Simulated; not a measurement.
MoPd: the effect of functional

The system is MoPd.

```
Pd Mo
1.0
     1.35934    0.78482    4.54995
    -1.35934    0.78482    4.54995
     0.00000   -1.56963    4.54995
Pd Mo
1 1
Direct
  0.50000 0.50000 0.50000
  0.00000 0.00000 0.00000
```

The cell comes from a database or a generator and needn't be the stable form of this composition.

The cell isn't the ideal one: volume scaled by 0.94.

Alike in all runs:

- Program: an electronic-structure code
- Task: single point
- Potentials or basis: built-in PAW
- k mesh: 11 × 11 × 11
- Occupations: fermi-dirac, width 0.05 eV
- Spin: no spin polarisation

| functional | cutoff | pressure (GPa) |
| --- | --- | --- |
| LDA | 420 eV (not typed: the program's choice for these potentials) | -1.0 |
| PBEsol | 420 eV (not typed: the program's choice for these potentials) | ? |
| r2SCAN | 500 eV (not typed: the program's choice for these potentials) | 9.6 |

Q: What does the run with functional PBEsol give?

A: Pressure 4.5 GPa.

Caveats: the PAW data sets come from PBE, with cores solved anew for the run's functional, which leaves a small shift of forces and pressure.

Runs at the PBE level aren't shown here.

Wall time of the runs with 2 atoms in the input: PBEsol single point, 6.8 s; LDA single point, 7.9 s; r2SCAN single point, 14 s. They ran on 2 threads of Intel Xeon at 2.5 GHz (Skylake/Cascade Lake). This isn't a like-for-like benchmark. The hosts were shared, so the times are rough. The program was a development build.
